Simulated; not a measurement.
# Cl₂ on a SiC(100) slab cut from the P6_3mc phase: bond length against height over the surface, part 2 of 2

A grid of calculations on Cl₂ on a SiC(100) slab cut from the P6_3mc phase (16 atoms of substrate and one adsorbate in a 2 × 1 cell), to see where the energy is lowest and how it rises around there.

DFT PBE, scalar-relativistic, plane waves, PAW. The steps go on from the part before.

### 10 Point (2.689 Å, 2.60 Å)

input.yaml reads:

```yaml
crystal:
  lattice:
    - [6.1840294415, 0.0, 0.0]
    - [0.0, 5.0738209075, 0.0]
    - [0.0, 0.0, 21.4686852809]
  atoms:
    - { symbol: Si, position: [0.0, 0.9954360492, 0.1863178834] }
    - { symbol: Si, position: [0.5, 0.9954360492, 0.1863178834] }
    - { symbol: C, position: [0.0, 0.6195639508, 0.1863178834] }
    - { symbol: C, position: [0.5, 0.6195639508, 0.1863178834] }
    - { symbol: Si, position: [0.25, 0.4954360492, 0.2278941492] }
    - { symbol: Si, position: [0.75, 0.4954360492, 0.2278941492] }
    - { symbol: C, position: [0.25, 0.1195639508, 0.2278941492] }
    - { symbol: C, position: [0.75, 0.1195639508, 0.2278941492] }
    - { symbol: Si, position: [0.25, 0.9936728878, 0.3150105301] }
    - { symbol: Si, position: [0.75, 0.9936728878, 0.3150105301] }
    - { symbol: C, position: [0.25, 0.6250368238, 0.3153399377] }
    - { symbol: C, position: [0.75, 0.6250368238, 0.3153399377] }
    - { symbol: Si, position: [0.0, 0.4650509809, 0.3404703165] }
    - { symbol: Si, position: [0.5, 0.4650509809, 0.3404703165] }
    - { symbol: C, position: [0.0, 0.1238203066, 0.3478874082] }
    - { symbol: C, position: [0.5, 0.1238203066, 0.3478874082] }
    - { symbol: Cl, position: [0.5, -0.1411673673, 0.4689940324] }
    - { symbol: Cl, position: [0.5, 0.3888079805, 0.4689940324] }
basis:
  ecutwfc: 420
kpoints:
  mp_grid: { grid: [5, 5, 1] }
hamiltonian:
  xc: pbe
  pseudopotentials: { kind: paw, paw: { folder: soft_1 } }
scf:
  occupations: { method: gaussian, width: 0.05 }
output:
  forces: true
  eigenvalues: true
  write_density: true
  write_potential: true
  elf: true
  volumetric_format: npy
efield:
  axis: 3
  dipole_correction: true
  ramp_width: 0.04
```

Command:

```bash
> dft run input.yaml --threads 1 --pin off --max-ram 3072MiB --backend cpu --events-out ev --progress --plain --runs-dir out
```

Standard output, shortened:

```text
Warning: RAYON_NUM_THREADS=1 ignored (pool sized by the plan → 1); use --threads N
[...]
Pseudopotentials: kind: paw
Pseudopotential: Si, paw, valence charge 4, recommended cutoff 420 eV (normal), <dir>
Pseudopotential: C, paw, valence charge 4, recommended cutoff 420 eV (normal), <dir>
Pseudopotential: Cl, paw, valence charge 7, recommended cutoff 420 eV (normal), <dir>
Functional definition: PBE
[...]
Crystal: 18 atoms, lattice volume = 673.616 Å³
Basis set: ecut = 420 eV, 13239 PW (Γ), exchange–correlation on 90×72×288 points (8 copies of the dense FFT grid, shifted against one another)
Bands: 57, of which v1, the nominal top of the filled ones, is band 39 counted from 1 (38 counted from 0)
Symmetry: 2 space group operations
Space group: Pm (ITA 6), of the structure as read, at distance tolerance 8.8e-5 Å
k-points: 9 of 25 (time reversal used)
[...]
WARN: The output density's exchange-correlation potential varies sharply where the density is thin. Do not read a vacuum level from v_tot or v_xc, or from such a field of the output density. On a cell that repeats whose density bears no net charge and no dipole along the vacuum's axis use [...]
SCF converged after 17 iterations
Free energy (F): -9246.057292 eV
[...]
E sigma→0 (E₀):  -9246.050502 eV
Entropy (-TS):   -0.013580 eV (-0.754 meV/atom)
Fermi energy:    -1.447481 eV
Dipole field:    D = -0.085792 V/Å  (p = -0.319373 e·Å, saw-weighted, corrected)
Work function:   Φ+ = 6.9154 eV   Φ− = 5.0735 eV
Levels:          The Fermi level and band energies are counted from a zero that moves with the ramp; work functions are not
[...]
--- Forces (eV/Å), atoms counted from 1 ---
  atom   1  Si     0.00000000    -2.16324494     1.86093814
  atom   2  Si     0.00000000    -2.20760249     2.08718072
  atom   3  C      0.00000000     1.19414244     1.52610671
  atom   4  C      0.00000000     1.32561093     1.47500455
  atom   5  Si    -0.12445689     0.76603790    -2.41873839
  atom   6  Si     0.12445689     0.76603790    -2.41873839
  atom   7  C      0.14510949     0.31000074    -1.10026256
  atom   8  C     -0.14510949     0.31000074    -1.10026256
[...]
--- Band table (eV; the first three rows and the last of 9) ---
[...]
```

Run time: 33 s. Hardware: 1 thread of Intel Xeon Platinum 8488C (Sapphire Rapids), shared host; peak memory 0.82 GiB.

This gives work function 6.92 eV (top face), 5.07 eV (bottom face); dipole along +c -0.319 e·Å per cell.

Density in a lattice plane of the grid's cell (edges 5.07 and 21.47 Å, at 0.500 of the third edge), which holds Si and C and Cl.

Ten even steps from '0' (0.00 e/Å³) to '9' (1.76 e/Å³):
```
000000
000000
000000
000000
000000
000000
000000
000000
000000
207418
418729
011000
594010
111100
000000
110583
100121
000000
000000
000000
```
Columns run along the first of these edges and rows up along the second, over one cell in 6 and 20 even steps from the bottom left corner. Atoms in the plane (fractional): Si at (1.00, 0.19), C at (0.62, 0.19), Si at (0.47, 0.34), C at (0.12, 0.35), Cl at (0.86, 0.47), Cl at (0.39, 0.47).

ELF in the same plane.

Values, 12 rows by 6 columns:
```
0.00 0.00 0.00 0.00 0.00 0.00
0.00 0.00 0.00 0.00 0.00 0.00
0.00 0.00 0.00 0.00 0.00 0.00
0.00 0.00 0.00 0.00 0.00 0.00
0.02 0.00 0.02 0.01 0.00 0.05
0.81 0.29 0.88 0.83 0.41 0.88
0.25 0.07 0.57 0.59 0.16 0.79
0.78 0.37 0.79 0.33 0.35 0.09
0.14 0.07 0.05 0.20 0.21 0.15
0.51 0.62 0.17 0.85 0.58 0.88
0.32 0.10 0.02 0.16 0.21 0.27
0.00 0.00 0.00 0.00 0.00 0.00
```
Columns run along the first of these edges and rows up along the second, over one cell in 6 and 12 even steps from the bottom left corner. Atoms in the plane (fractional): Si at (1.00, 0.19), C at (0.62, 0.19), Si at (0.47, 0.34), C at (0.12, 0.35), Cl at (0.86, 0.47), Cl at (0.39, 0.47).

Both are smooth fields of the valence electrons: close to the nuclei they are not physical.

Outside the cores ELF peaks at 0.94 on the C–Si line, 0.9 Å from C; 0.92 beside Cl, off the lines to its neighbours, 0.9 Å from Cl.

### 11 Energy over the grid

38 points were computed, and 26 have no value (skipped by design, atoms too close, or no result). Energies in eV, from the lowest computed point:

```tsv
height of the Cl2 axis above the plane of C15 (Å) ↓, distance Cl17-Cl18 (Å) →	1.900	2.000	2.106	2.270	2.467	2.689	2.931	3.191
3.60	0.3	0.1	0.1	0.3	–	–	–	–
3.00	0.4	0.3	0.2	0.2	–	–	–	–
2.60	0.9	0.6	0.5	0.3	0.0	0.0	–	–
2.08	2.7	2.0	1.4	0.8	0.3	0.1	0.3	1.1
1.76	4.8	3.8	2.9	1.8	1.1	0.9	1.2	2.3
1.44	9.0	7.7	6.6	5.6	5.0	5.2	5.9	7.4
1.12	–	–	–	–	–	–	–	–
0.80	–	–	–	–	–	–	–	–
```

### 12 Summary of results

The summary covers parts 1 to 2.

```
                                            quantity                                       value
                                        lowest point                           (2.689 Å, 2.60 Å)
highest computed point (blank points may lie higher)  (1.900 Å, 1.44 Å), 9.0 eV above the lowest
                                 time for all points             17 min on 1 thread, shared host
```

The lowest computed point is at (2.689 Å, 2.60 Å). The highest computed point, (1.900 Å, 1.44 Å), lies 9.0 eV above the lowest. The gap on the mesh closes on part of the grid. The runs have no spin polarisation; an open-shell atom or a torn bond's fragment regains its moment more than about 2.3 Å from its partners, so points where that holds lie too high, by up to some tenths of an eV; an intact closed-shell molecule is not affected. Spin polarisation is off in the runs that give these values; a magnetic solution could lie lower.

Counted by bands, a gap of 0.02 eV stays open on the mesh in one run that reads as metallic: the smearing reaches across it.
